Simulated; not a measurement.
# Ta: the γ surface of a lattice plane, part 2 of 4

A grid of calculations on Ta (Fm-3m, No. 225; 6 atoms in the cell), to see where the energy is lowest and how it rises around there.

DFT LDA, scalar-relativistic, plane waves, PAW. Earlier steps stand in the parts before.

### Step 4. Relaxing cell and atoms

input.yaml reads:

```yaml
crystal:
  lattice:
    - [0.0, 2.0733844814, 2.0733844814]
    - [2.0733844814, 0.0, 2.0733844814]
    - [2.0733844814, 2.0733844814, 0.0]
  atoms:
    - { symbol: Ta, position: [0.0, 0.0, 0.0] }
basis:
  ecutwfc: 420
kpoints:
  mp_grid: { grid: [18, 18, 18] }
hamiltonian:
  xc: lda
  pseudopotentials: { kind: paw, paw: { folder: soft_1 } }
scf:
  occupations: { method: gaussian, width: 0.1 }
output:
  forces: true
  stress: true
  eigenvalues: true
  write_density: true
  write_potential: true
  elf: true
  volumetric_format: npy
relax:
  adjacent_minimum: "off"
  f_tol: 0.005
  max_steps: 80
  cell: { stress_tol: 0.05 }
```

Run with:

```
$ dft run input.yaml --threads 2 --pin off --max-ram 4096MiB --backend cpu --events-out ev --progress --plain --runs-dir out
```

What it wrote:

```text
Warning: <dir> the record states the generating functional pbe (its physics header spells it `PBE`), which answers neither for hamiltonian.xc's functional nor for the lda family's — results may be inconsistent (PPs are generated against a specific XC)
Warning: RAYON_NUM_THREADS=2 ignored (pool sized by the plan → 2); use --threads N
Engine: dft, aarch64-unknown-linux-gnu
Pseudopotentials: kind: paw
Pseudopotential: Ta, paw, valence charge 13, recommended cutoff 420 eV (normal), <dir>
Functional definition: SPW92
  exchange = slater_x
  correlation = pw_c
Crystal: 1 atoms, lattice volume = 17.827 Å³
Basis set: ecut = 420 eV, 339 PW (Γ)
Bands: 11, of which v1, the nominal top of the filled ones, is band 7 counted from 1 (6 counted from 0)
Symmetry: 48 space group operations
Space group: Fm-3m (ITA 225), of the structure as read, at distance tolerance 2.6e-5 Å
k-points: 195 of 5832
Non-local potential: Ta, projectors of the file, l = 0: 3, l = 1: 2, l = 2: 2, l = 3: 1
PAW form: soft (Blöchl's): semilocal exchange-correlation on the pseudo side does not see the compensation charge
PAW frozen core: Ta, regenerated for the run's functional, and the local potential with it (the file was generated under x = pbe(κ = 0.804, μ = 0.2195149727645171), c = pbe(β = 0.06672455060314922))
PAW one-centre angular grid: Ta, 590 points (default); XC on 64 Gauss nodes
Initial density: superposition of atomic densities (chi_scale 0.1, normalization cell)
Initial wavefunctions: pseudopotential atomic-orbital guess
Functional: x = slater, c = lda
SCF iter   1: F=—  HF=-9683.205360 eV  |F-HF|=—  |Δ(HF+E_count)|=         —  Δρ=4.34e-2  dr2=3.22e-1  ethr=3.10e-3  ⟨swp⟩=5.0  Hψ=11105  notcnv=0
preconditioner: auto → none  [metal: Δε(μ)=0.006 eV  Ē_g=8.385 eV  σ=0.100 eV  W_gap=0.04  n_scr=0 (ndim 8)  ℏωp=19.7 eV  f_vac=0.000  D(μ)=1.35/eV (n_scr^D=14)]
SCF iter   2: F=—  HF=-9683.081438 eV  |F-HF|=—  |Δ(HF+E_count)|=   1.24e-1  Δρ=1.58e-2  dr2=2.54e-2  ethr=2.47e-3  ⟨swp⟩=2.4  Hψ=4767  notcnv=0  defer=65
SCF iter   3: F=—  HF=-9683.075117 eV  |F-HF|=—  |Δ(HF+E_count)|=   6.32e-3  Δρ=3.75e-3  dr2=9.93e-4  ethr=1.95e-4  ⟨swp⟩=2.1  Hψ=2410  notcnv=0  defer=65
SCF iter   4: F=—  HF=-9683.075012 eV  |F-HF|=—  |Δ(HF+E_count)|=   1.05e-4  Δρ=1.75e-4  dr2=1.38e-6  ethr=7.64e-6  ⟨swp⟩=1.0  Hψ=2080  notcnv=0  defer=65
SCF iter   5: F=—  HF=-9683.075013 eV  |F-HF|=—  |Δ(HF+E_count)|=   1.43e-6  Δρ=1.92e-5  dr2=3.37e-8  ethr=7.69e-10  ⟨swp⟩=10.6  Hψ=15202  notcnv=0
SCF iter   6: F=-9683.075013 eV  HF=-9683.075013 eV  |F-HF|=5.82e-11  |Δ(HF+E_count)|=   1.39e-8  Δρ=2.67e-6  dr2=3.51e-10  ethr=2.59e-10  ⟨swp⟩=5.1  Hψ=10061  notcnv=0
SCF 1 converged in 6 iterations: F = -9683.075013 eV  dr2 = 3.51e-10
relax step   1: F+E_penalty+E_count = -9683.07501330 eV  Δ(F+E_penalty+E_count) = +0.000e0 eV  max|allowed force component| = 0.000e0 eV/Å  Δτ_max = 0.0000 Å  P = -1.048 GPa  Ω = 17.827 Å³  (6 SCF iters, dr2 threshold 1.00e-7 eV, accepted)
Crystal: 1 atoms, lattice volume = 17.472 Å³
Basis set: ecut = 420 eV, 331 PW (Γ)
Initial density: handed on by an earlier stage of this run
Initial wavefunctions: those handed on with the density
iter 1 solved again at ethr=1.63e-7 eV; its pass at ethr=3.10e-3 eV (dr2=2.12e-5 eV) is discarded
SCF iter   1: F=—  HF=-9683.072702 eV  |F-HF|=—  |Δ(HF+E_count)|=         —  Δρ=4.58e-4  dr2=2.00e-5  ethr=1.63e-7  ⟨swp⟩=2.4  Hψ=15240  notcnv=0
preconditioner: auto → none  [metal: Δε(μ)=0.015 eV  Ē_g=8.367 eV  σ=0.100 eV  W_gap=0.08  n_scr=0 (ndim 8)  ℏωp=19.9 eV  f_vac=0.000  D(μ)=1.24/eV (n_scr^D=14)]
SCF iter   2: F=—  HF=-9683.072687 eV  |F-HF|=—  |Δ(HF+E_count)|=   1.43e-5  Δρ=1.94e-4  dr2=2.18e-6  ethr=1.54e-7  ⟨swp⟩=2.2  Hψ=2655  notcnv=0
SCF iter   3: F=-9683.072685 eV  HF=-9683.072685 eV  |F-HF|=5.42e-8  |Δ(HF+E_count)|=   2.52e-6  Δρ=2.79e-5  dr2=4.72e-8  ethr=7.69e-10  ⟨swp⟩=5.4  Hψ=11350  notcnv=0
SCF 2 converged in 3 iterations: F = -9683.072685 eV  dr2 = 4.72e-8
relax step   2: F+E_penalty+E_count = -9683.07268490 eV  Δ(F+E_penalty+E_count) = +2.328e-3 eV  max|allowed force component| = 0.000e0 eV/Å  Δτ_max = 0.0000 Å  P = +3.261 GPa  Ω = 17.472 Å³  energy of the carried Pulay correction = +4.118e-5 eV  (3 SCF iters, dr2 threshold 1.00e-7 eV, rejected (line search))
Crystal: 1 atoms, lattice volume = 17.739 Å³
iter 1 solved again at ethr=8.64e-8 eV; its pass at ethr=3.10e-3 eV (dr2=1.12e-5 eV) is discarded
SCF iter   1: F=—  HF=-9683.075325 eV  |F-HF|=—  |Δ(HF+E_count)|=         —  Δρ=3.24e-4  dr2=1.07e-5  ethr=8.64e-8  ⟨swp⟩=2.7  Hψ=14745  notcnv=0
preconditioner: auto → none  [metal: Δε(μ)=0.007 eV  Ē_g=8.243 eV  σ=0.100 eV  W_gap=0.04  n_scr=0 (ndim 8)  ℏωp=19.7 eV  f_vac=0.000  D(μ)=1.31/eV (n_scr^D=14)]
SCF iter   2: F=—  HF=-9683.075317 eV  |F-HF|=—  |Δ(HF+E_count)|=   7.37e-6  Δρ=1.35e-4  dr2=1.12e-6  ethr=8.24e-8  ⟨swp⟩=2.2  Hψ=2682  notcnv=0
SCF iter   3: F=—  HF=-9683.075317 eV  |F-HF|=—  |Δ(HF+E_count)|=   5.03e-7  Δρ=1.99e-5  dr2=2.35e-8  ethr=8.59e-9  ⟨swp⟩=2.5  Hψ=3230  notcnv=0
SCF iter   4: F=—  HF=-9683.075317 eV  |F-HF|=—  |Δ(HF+E_count)|=   2.63e-8  Δρ=2.75e-6  dr2=7.87e-10  ethr=1.81e-10  ⟨swp⟩=2.1  Hψ=2696  notcnv=0
SCF iter   5: F=-9683.075317 eV  HF=-9683.075317 eV  |F-HF|=1.82e-12  |Δ(HF+E_count)|=  2.02e-10  Δρ=1.29e-7  dr2=1.51e-12  ethr=1.00e-12  ⟨swp⟩=4.4  Hψ=9081  notcnv=0
SCF 3 converged in 5 iterations: F = -9683.075317 eV  dr2 = 1.51e-12
relax step   3: F+E_penalty+E_count = -9683.07531671 eV  Δ(F+E_penalty+E_count) = -3.034e-4 eV  max|allowed force component| = 0.000e0 eV/Å  Δτ_max = 0.0000 Å  P = -0.023 GPa  Ω = 17.739 Å³  energy of the carried Pulay correction = +1.009e-5 eV  (5 SCF iters, accepted)
Initial wavefunctions: pseudopotential atomic-orbital guess (no wavefunctions were taken with the density)
iter 1 solved again at ethr=3.19e-8 eV; its pass at ethr=3.10e-3 eV (dr2=4.15e-6 eV) is discarded
SCF iter   1: F=—  HF=-9683.075306 eV  |F-HF|=—  |Δ(HF+E_count)|=         —  Δρ=6.08e-6  dr2=7.69e-10  ethr=3.19e-8  ⟨swp⟩=3.0  Hψ=17542  notcnv=0
preconditioner: auto → none  [metal: Δε(μ)=0.007 eV  Ē_g=8.242 eV  σ=0.100 eV  W_gap=0.04  n_scr=0 (ndim 8)  ℏωp=19.7 eV  f_vac=0.000  D(μ)=1.31/eV (n_scr^D=14)]
SCF iter   2: F=—  HF=-9683.075306 eV  |F-HF|=—  |Δ(HF+E_count)|=   3.63e-7  Δρ=2.93e-6  dr2=1.70e-10  ethr=5.92e-12  ⟨swp⟩=2.4  Hψ=3426  notcnv=0
SCF iter   3: F=-9683.075306 eV  HF=-9683.075306 eV  |F-HF|=1.82e-12  |Δ(HF+E_count)|=  7.28e-12  Δρ=1.33e-7  dr2=6.43e-13  ethr=1.00e-12  ⟨swp⟩=4.0  Hψ=8754  notcnv=0
SCF 4 converged in 3 iterations: F = -9683.075306 eV  dr2 = 6.43e-13
relax step   4: F+E_penalty+E_count = -9683.07530597 eV  Δ(F+E_penalty+E_count) = +1.073e-5 eV  max|allowed force component| = 0.000e0 eV/Å  Δτ_max = 0.0000 Å  P = -0.023 GPa  Ω = 17.739 Å³  stress off target by 2.29e-2 GPa  SCF on the basis re-selected at this cell (its energy is not comparable with the rows above)  (3 SCF iters)
basis re-selected at this cell: Δ(F+E_penalty+E_count) = +1.073e-5 eV, ΔP = -0.000 GPa vs the last step (what re-selecting the basis moved, of the pressure what is left beyond the Pulay correction that the steps carried, after the strain that the cell walked since its last selection, with what the two solves' SCF thresholds leave and, on support functions, any second-order correction that the steps lacked; it is no measure of the basis error at this ecutwfc). This SCF's stress stands 2.29e-2 GPa from its target on what of the cell is left free (relax.cell.stress_tol is 5.00e-2 GPa) and its largest allowed force component is 0.00e0 eV/Å (relax.f_tol is 5.00e-3 eV/Å): within both
SCF converged after 3 iterations
Free energy (F): -9683.075306 eV
Harris-Foulkes:  -9683.075306 eV  (|F-HF|=1.82e-12)
Internal energy: -9683.068763 eV  (E = F + TS)
E sigma→0 (E₀):  -9683.072035 eV
Entropy (-TS):   -0.006543 eV (-6.543 meV/atom)
Fermi energy:    18.873223 eV
--- Per-component energies (eV) ---
  E_band       = -104.913835
  E_kinetic    = 394.527537
  E_local      = -544.377844  (includes V_loc(G=0)·N_el)
  E_nonlocal   = -5.851610
  E_hartree    = 196.361012
  E_xc         = -318.757386
  E_vxc        = -234.364040  (∫ρ·V_xc dr)
  E_paw        = -8057.704054  (= ΣΔE_a)
  E_vpaw       = -107.569997  (= ΣTr[D̂ρ^β])
  E_aug_tail   = 0.000097  (compensation charges beyond the density's cutoff)
  E_ewald      = -1347.525512
  E_core_change = 0.258997  (= ΣΔE_core)
  E_smearing   = -0.006543  (= −TS)
  E_closure    = 0.000000  (closes the sum)
  Σ components = -9683.075306   (vs F -9683.075306, Δ=0.00e0)
--- Forces (eV/Å), atoms counted from 1 ---
  atom   1  Ta    -0.00000000     0.00000000     0.00000000
  max |Σ_I F_I| component: 1.03e-31 eV/Å
--- Stress (GPa, compression-positive) ---
       -0.022853      -0.000000      -0.000000
       -0.000000      -0.022853       0.000000
       -0.000000       0.000000      -0.022853
  P = ⅓ Tr σ = -0.0229 GPa (-0.229 kbar)
--- Band table (eV; the first three rows and the last of 195) ---
  k-point 0: bands = ["-48.5687", "-14.4706", "-14.4706", "-14.4706", "10.5353", "19.2381", "19.2381", "19.2381", "22.4390", "22.4390", "31.2210"]
  k-point 1: bands = ["-48.5653", "-14.5112", "-14.4756", "-14.4756", "10.6689", "19.1228", "19.3022", "19.3022", "22.3731", "22.3731", "31.4982"]
  k-point 2: bands = ["-48.5554", "-14.6268", "-14.4901", "-14.4901", "11.0552", "18.8258", "19.4690", "19.4690", "22.2238", "22.2238", "32.2324"]
  k-point 194: bands = ["-48.4157", "-15.3455", "-15.2214", "-14.9360", "15.8113", "17.1742", "18.1822", "21.0151", "25.7832", "29.2876", "29.4442"]
--- Relaxed structure (3 steps of the walk, 2 accepted, 1 SCFs on fresh bases) ---
  F+E_penalty+E_count = -9683.07530597 eV   max|allowed force component| = 0.000e0 eV/Å   (the final SCF, on the basis selected at the relaxed cell)
  cell:  # Å, volume = 17.7392 Å³
    - [-1.9107645123358462e-35, 2.069987831260004, 2.069987831260004]
    - [2.069987831260004, -5.732293537007537e-35, 2.069987831260004]
    - [2.069987831260004, 2.069987831260004, 3.8215290246716924e-35]
  atoms:
    - { symbol: Ta, position: [0.0, 0.0, 0.0] }
```

It took 9.5 s on 2 threads of Arm Neoverse N1, shared host; peak memory 0.31 GiB.

Step by step:

| step | energy from step 1 (eV/cell) | largest force component (eV/Å) | pressure (GPa) | volume (Å³) |
| --- | --- | --- | --- | --- |
| 1 | 0.0000 | 0.0000 | -1.05 | 17.83 |
| 2 | 0.0023 | 0.0000 | 3.26 | 17.47 |
| 3 | -0.0003 | 0.0000 | -0.02 | 17.74 |
| 4 | -0.0003 | 0.0000 | -0.02 | 17.74 |

Step 1 is the start. Step 4 repeats the geometry before it on a plane-wave basis chosen anew for that cell, so its energy need not be comparable with the rows above. Step 2 was tried and not accepted.

Lengths and angles in the start's conventional setting:

|  | before | after | change |
| --- | --- | --- | --- |
| a (Å) | 4.147 | 4.140 | -0.2 % |
| b (Å) | 4.147 | 4.140 | -0.2 % |
| c (Å) | 4.147 | 4.140 | -0.2 % |
| volume (Å³/atom) | 17.83 | 17.74 | -0.5 % |
| shortest distance (Å) | 2.932 | 2.927 | -0.2 % |
| space group (0.01 Å) | Fm-3m | Fm-3m | same |

The run keeps the 48 symmetry operations of the start, so it could not have lowered the symmetry.

Axes a, b and c in the maps are those of this run's conventional cell (a, b, c = 4.140, 4.140, 4.140 Å).

Density in a lattice plane of the grid's cell (edges 4.14 and 4.14 Å, at 0.000 of the third edge), which holds Ta.

Values in e/Å³, 12 rows by 12 columns:
```
4.63 4.31 1.84 0.45 0.24 0.20 0.19 0.20 0.24 0.45 1.84 4.31
2.53 1.84 0.75 0.33 0.25 0.24 0.23 0.24 0.25 0.33 0.75 1.84
0.54 0.45 0.33 0.29 0.33 0.45 0.54 0.45 0.33 0.29 0.33 0.45
0.23 0.24 0.25 0.33 0.75 1.84 2.53 1.84 0.75 0.33 0.25 0.24
0.19 0.20 0.24 0.45 1.84 4.31 4.63 4.31 1.84 0.45 0.24 0.20
0.19 0.19 0.23 0.54 2.53 4.63 3.09 4.63 2.53 0.54 0.23 0.19
0.19 0.20 0.24 0.45 1.84 4.31 4.63 4.31 1.84 0.45 0.24 0.20
0.23 0.24 0.25 0.33 0.75 1.84 2.53 1.84 0.75 0.33 0.25 0.24
0.54 0.45 0.33 0.29 0.33 0.45 0.54 0.45 0.33 0.29 0.33 0.45
2.53 1.84 0.75 0.33 0.25 0.24 0.23 0.24 0.25 0.33 0.75 1.84
4.63 4.31 1.84 0.45 0.24 0.20 0.19 0.20 0.24 0.45 1.84 4.31
3.09 4.63 2.53 0.54 0.23 0.19 0.19 0.19 0.23 0.54 2.53 4.63
```
Columns run along the first of these edges and rows up along the second, over one cell in 12 and 12 even steps from the bottom left corner. Atoms in the plane (fractional): Ta at (0.00, 0.00), Ta at (0.50, 0.50).

ELF in the same plane.

Values, 12 rows by 12 columns:
```
0.50 0.71 0.60 0.20 0.30 0.46 0.48 0.46 0.30 0.20 0.59 0.71
0.66 0.60 0.32 0.23 0.32 0.30 0.25 0.30 0.32 0.23 0.32 0.59
0.22 0.20 0.23 0.28 0.23 0.20 0.22 0.20 0.23 0.28 0.23 0.20
0.25 0.30 0.32 0.23 0.32 0.60 0.66 0.59 0.32 0.23 0.32 0.30
0.48 0.46 0.30 0.20 0.60 0.71 0.50 0.71 0.59 0.20 0.30 0.46
0.54 0.48 0.25 0.22 0.66 0.50 0.00 0.50 0.66 0.22 0.25 0.48
0.48 0.46 0.30 0.20 0.59 0.71 0.50 0.71 0.60 0.20 0.30 0.46
0.25 0.30 0.32 0.23 0.32 0.59 0.66 0.60 0.32 0.23 0.32 0.30
0.22 0.20 0.23 0.28 0.23 0.20 0.22 0.20 0.23 0.28 0.23 0.20
0.66 0.59 0.32 0.23 0.32 0.30 0.25 0.30 0.32 0.23 0.32 0.60
0.50 0.71 0.59 0.20 0.30 0.46 0.48 0.46 0.30 0.20 0.60 0.71
0.00 0.50 0.66 0.22 0.25 0.48 0.54 0.48 0.25 0.22 0.66 0.50
```
Columns run along the first of these edges and rows up along the second, over one cell in 12 and 12 even steps from the bottom left corner. Atoms in the plane (fractional): Ta at (0.00, 0.00), Ta at (0.50, 0.50).

Both are smooth fields of the valence electrons: close to the nuclei they are not physical.

Outside the cores ELF peaks at 0.64 between the atoms, 1.7 Å from Ta.

### Step 5. The zero of the map: the relaxed cell repeated 6 times

input.yaml reads:

```yaml
crystal:
  lattice:
    - [-2.0699878313, -2.0699878313, 0.0]
    - [2.0699878313, -2.0699878313, 0.0]
    - [0.0, 0.0, 12.4199269876]
  atoms:
    - { symbol: Ta, position: [0.0, 0.0, 0.0] }
    - { symbol: Ta, position: [0.5, 0.5, 0.1666666667] }
    - { symbol: Ta, position: [0.0, 0.0, 0.3333333333] }
    - { symbol: Ta, position: [0.5, 0.5, 0.5] }
    - { symbol: Ta, position: [0.0, 0.0, 0.6666666667] }
    - { symbol: Ta, position: [0.5, 0.5, 0.8333333333] }
basis:
  ecutwfc: 420
kpoints:
  mp_grid: { grid: [15, 15, 4] }
hamiltonian:
  xc: lda
  pseudopotentials: { kind: paw, paw: { folder: soft_1 } }
scf:
  occupations: { method: gaussian, width: 0.15 }
output:
  forces: true
  stress: true
  eigenvalues: true
  write_density: true
  write_potential: true
  elf: true
  volumetric_format: npy
```

Run with:

```
$ dft run input.yaml --threads 2 --pin off --max-ram 4096MiB --backend cpu --events-out ev --progress --plain --runs-dir out
```

What it wrote (excerpt; [...] marks lines left out):

```text
Warning: <dir> the record states the generating functional pbe (its physics header spells it `PBE`), which answers neither for hamiltonian.xc's functional nor for the lda family's — results may be inconsistent (PPs are generated against a specific XC)
Warning: RAYON_NUM_THREADS=2 ignored (pool sized by the plan → 2); use --threads N
[...]
[... 3 set-up lines as earlier in the session ...]
[...]
Crystal: 6 atoms, lattice volume = 106.435 Å³
Basis set: ecut = 420 eV, 2045 PW (Γ)
[...]
--- Forces (eV/Å), atoms counted from 1 ---
  atom   1  Ta    -0.00000000     0.00000000     0.00000000
  atom   2  Ta     0.00000000     0.00000000    -0.00000000
  atom   3  Ta    -0.00000000    -0.00000000    -0.00000000
  atom   4  Ta     0.00000000     0.00000000     0.00000000
  atom   5  Ta     0.00000000     0.00000000    -0.00000000
  atom   6  Ta     0.00000000     0.00000000     0.00000000
[...]
--- Stress (GPa, compression-positive) ---
        0.175243       0.000000       0.000000
        0.000000       0.175243       0.000000
        0.000000       0.000000       0.089094
  P = ⅓ Tr σ = 0.1465 GPa (1.465 kbar)
--- Band table (eV; the first three rows and the last of 108) ---
[...]
```

It took 32 s on 2 threads of Arm Neoverse N1, shared host; peak memory 0.58 GiB.

Density in a lattice plane of the grid's cell (edges 2.93 and 12.42 Å, at 0.000 of the third edge), which holds Ta.

Ten even steps from ' ' (0.19 e/Å³) to '@' (4.65 e/Å³):
```
**--      --
            
            
            
            
@@**      **
%%%%      %%
::..      ..
            
            
            
::..      ..
%%%%      %%
@@**      **
            
            
            
            
**--      --
**@@..  ..@@
```
Columns run along the first of these edges and rows up along the second, over one cell in 6 and 20 even steps from the bottom left corner. Atoms in the plane (fractional): Ta at (0.00, 0.00), Ta at (0.00, 0.33), Ta at (0.00, 0.67).

ELF in the same plane.

Ten even steps from '0' (0.00) to '9' (0.73):
```
983638
237873
765456
665556
226862
893539
293439
644844
456765
764446
456765
644844
293439
893539
226862
665556
765456
237873
983638
094349
```
Columns run along the first of these edges and rows up along the second, over one cell in 6 and 20 even steps from the bottom left corner. Atoms in the plane (fractional): Ta at (0.00, 0.00), Ta at (0.00, 0.33), Ta at (0.00, 0.67).

Both are smooth fields of the valence electrons: close to the nuclei they are not physical.

Outside the cores ELF peaks at 0.65 between the atoms, 1.7 Å from Ta.

### Step 6. The grid

Gamma surface: rigid slide across a plane, one fault a cell; the plane is (0 0 1) of the conventional cell.

- slide along a1: 6 values from 0.000 to 0.833, periodic
- slide along a2: 6 values from 0.000 to 0.833, periodic

Nothing else is relaxed (rigid halves, spacing across the cut fixed). Energies count from the perfect crystal.

The two vectors of the plane (Å): (-2.070, -2.070, 0.000); (2.070, -2.070, 0.000).

Below, 8 of the grid's runs; all are launched alike.

### Step 7. Point (2/6, 2/6) of the map's two axes

input.yaml reads:

```yaml
crystal:
  lattice:
    - [-2.0699878313, -2.0699878313, 0.0]
    - [2.0699878313, -2.0699878313, 0.0]
    - [0.0, -1.3799918875, 12.4199269876]
  atoms:
    - { symbol: Ta, position: [-0.30555, -0.30555, 0.91665] }
    - { symbol: Ta, position: [0.4722277778, 0.4722277778, 0.0833166667] }
    - { symbol: Ta, position: [-0.0833277778, -0.0833277778, 0.2499833333] }
    - { symbol: Ta, position: [0.3611166667, 0.3611166667, 0.41665] }
    - { symbol: Ta, position: [-0.1944388889, -0.1944388889, 0.5833166667] }
    - { symbol: Ta, position: [0.2500055556, 0.2500055556, 0.7499833333] }
basis:
  ecutwfc: 420
kpoints:
  mp_grid: { grid: [15, 15, 4] }
hamiltonian:
  xc: lda
  pseudopotentials: { kind: paw, paw: { folder: soft_1 } }
scf:
  occupations: { method: gaussian, width: 0.15 }
output:
  forces: true
  stress: true
  eigenvalues: true
```

Run with:

```
$ dft run input.yaml --threads 2 --pin off --max-ram 4096MiB --backend cpu --events-out ev --progress --plain --runs-dir out
```

What it wrote (excerpt; [...] marks lines left out):

```text
Warning: <dir> the record states the generating functional pbe (its physics header spells it `PBE`), which answers neither for hamiltonian.xc's functional nor for the lda family's — results may be inconsistent (PPs are generated against a specific XC)
Warning: RAYON_NUM_THREADS=2 ignored (pool sized by the plan → 2); use --threads N
[...]
[... 3 set-up lines as earlier in the session ...]
[...]
Crystal: 6 atoms, lattice volume = 106.435 Å³
Basis set: ecut = 420 eV, 2049 PW (Γ)
[...]
--- Forces (eV/Å), atoms counted from 1 ---
  atom   1  Ta     0.00000000    -2.86932186    -4.00879215
  atom   2  Ta     0.00000000     2.86932186     4.00879215
  atom   3  Ta     0.00000000    -0.25269784     0.12135237
  atom   4  Ta     0.00000000     0.03378311     0.09042561
  atom   5  Ta     0.00000000    -0.03378311    -0.09042561
  atom   6  Ta     0.00000000     0.25269784    -0.12135237
[...]
--- Stress (GPa, compression-positive) ---
       -2.790330       0.000000       0.000000
        0.000000      -0.510881       6.870686
        0.000000       6.870687      17.550576
  P = ⅓ Tr σ = 4.7498 GPa (47.498 kbar)
--- Band table (eV; the first three rows and the last of 248) ---
[...]
```

Wall time 62 s (2 threads of Arm Neoverse N1, shared host); peak memory 0.94 GiB.

That is 3.11 J/m² from the zero.

(Part 2 of 4 ends here.)
